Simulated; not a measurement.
**BeP+ (singlet): trial inputs and their diagnosis at distance P1–Be2 = 4.337 Å**

2 inputs are run for BeP+ (singlet) as typed; the log has to tell whether the result can be used and what must change.

The runs use an electronic-structure code, Gaussian basis; the settings change from run to run.

40 further runs of the same task are left out: 22 for a known fault of the program, 12 that didn't finish, 6 set aside as unsound or not needed.

## (1) The geometry

The geometry derives from a PBE0/def2-TZVP stationary point (not a proven minimum). One bond is set to the value named and the two fragments are kept rigid.

2 atoms, charge 1, spin multiplicity 1.

Atoms are counted from 1 here; the program's logs count them from 0.

No contacts short enough for the rule that draws bonds.

## (2) Input 1

Input file in.yaml:

```yaml
crystal:
  periodic: [false, false, false]
  atoms:
    - {symbol: P, position_ang: [0.000000, 0.000000, 0.000000]}
    - {symbol: Be, position_ang: [0.000000, 0.000000, 4.337000]}
basis:
  gaussian: {orbitals: 6-31G}
total_charge: 1
correlation: {method: sc_nevpt2, electrons: valence, active_space: {window: {electrons: 2, orbitals: 2}, states: [{multiplicity: 1, irrep: E1u, weights: [1]}]}}
```

On the command line:

```console
$ dft run in.yaml --threads 1 --pin off --events-out ev --progress --plain --max-ram 2393MiB
```

The program printed:

```text
Functional definition: HF
  name "HF"
  cite "Fock, Z. Phys. 61, 126 (1930) doi:10.1007/BF01340294"
  parent pbe
  exchange = exact_x
  correlation = 0
432 factors; integrals over basis functions are off by at most 1.9e-7 eV
mean field evaluation 1: about -9649.9634 eV, gradient 2.1e1 eV
mean field evaluation 2: about -9649.9643 eV, gradient 2.1e1 eV
mean field evaluation 4: about -9655.1529 eV, gradient 6.3e0 eV
mean field evaluation 8: about -9655.4155 eV, gradient 2.3e-1 eV
mean field evaluation 16: about -9654.7944 eV, gradient 1.4e0 eV
mean field evaluation 32: about -9655.4159 eV, gradient 8.0e-7 eV
mean field evaluation 64: about -9652.5503 eV, gradient 8.7e0 eV
mean field evaluation 96: about -9653.0840 eV, gradient 1.9e1 eV
mean field -9655.41589509 eV, -354.8299894687 hartree, gradient 8.7e-6 eV, S^2 0.000000; 10 other end points of the search recorded, 0 dependent functions left out; unrestricted orbitals would lower it
reference -9655.41589509 eV, -354.8299894687 hartree; 9, 9 occupied and 13, 13 virtual orbitals, 432 factors
Error: the irrep E1u is not accepted for these orbitals, which take A1, B1, B2, A2, or 1 to 4
```

Wall time 0.24 s (1 thread of Arm Neoverse V2, shared host).

**Diagnosis.** The run stopped with an error. The symmetry label isn't in the molecule's group. To mend it, name an irrep that the log lists.

## (3) Input 2

Input file in.yaml:

```yaml
crystal:
  periodic: [false, false, false]
  atoms:
    - {symbol: P, position_ang: [0.000000, 0.000000, 0.000000]}
    - {symbol: Be, position_ang: [0.000000, 0.000000, 4.337000]}
basis:
  gaussian: {orbitals: 6-31G}
total_charge: 1
magnetization: {spin_polarized: false}
correlation: {method: full_ci, electrons: outside_noble_gas}
```

The command is unchanged.

The program printed:

```text
Error: YAML parse error: error: line 10 column 23: unknown variant `full_ci`, expected one of mp2, rpa, ccsd, ccsd_t, bccd, bccd_t, ccsdt, ccsdt_q, ccsdt_q_b, ccsdtq, fci, sc_nevpt2, fic_nevpt4_sd, fic_mrcisd_q, fic_mrcisd_q_relaxed
  --> <input>:10:23
   |
 8 | total_charge: 1
 9 | magnetization: {spin_polarized: false}
10 | correlation: {method: full_ci, electrons: outside_noble_gas}
   |                       ^ unknown variant `full_ci`, expected one of mp2, rpa, ccsd, ccsd_t, bccd, bccd_t, ccsdt, ccsdt_q, ccsdt_q_b, ccsdtq, fci, sc_nevpt2, fic_nevpt4_sd, fic_mrcisd_q, fic_mrcisd_q_relaxed
```

Wall time 0.03 s (1 thread of Arm Neoverse V2, shared host).

**Diagnosis.** The run was refused. The method's name isn't one that the program knows. To mend it, name one from the list in the message.

## (4) How the runs ended

```tsv
input	level	ended	cause	time
1	NEVPT2(2,2)/6-31G	stopped by an error	the symmetry label isn't in the molecule's group	0.24 s
2	'full_ci'/6-31G	refused	the method's name isn't one that the program knows	0.03 s
```

1 stopped by an error, 1 refused.
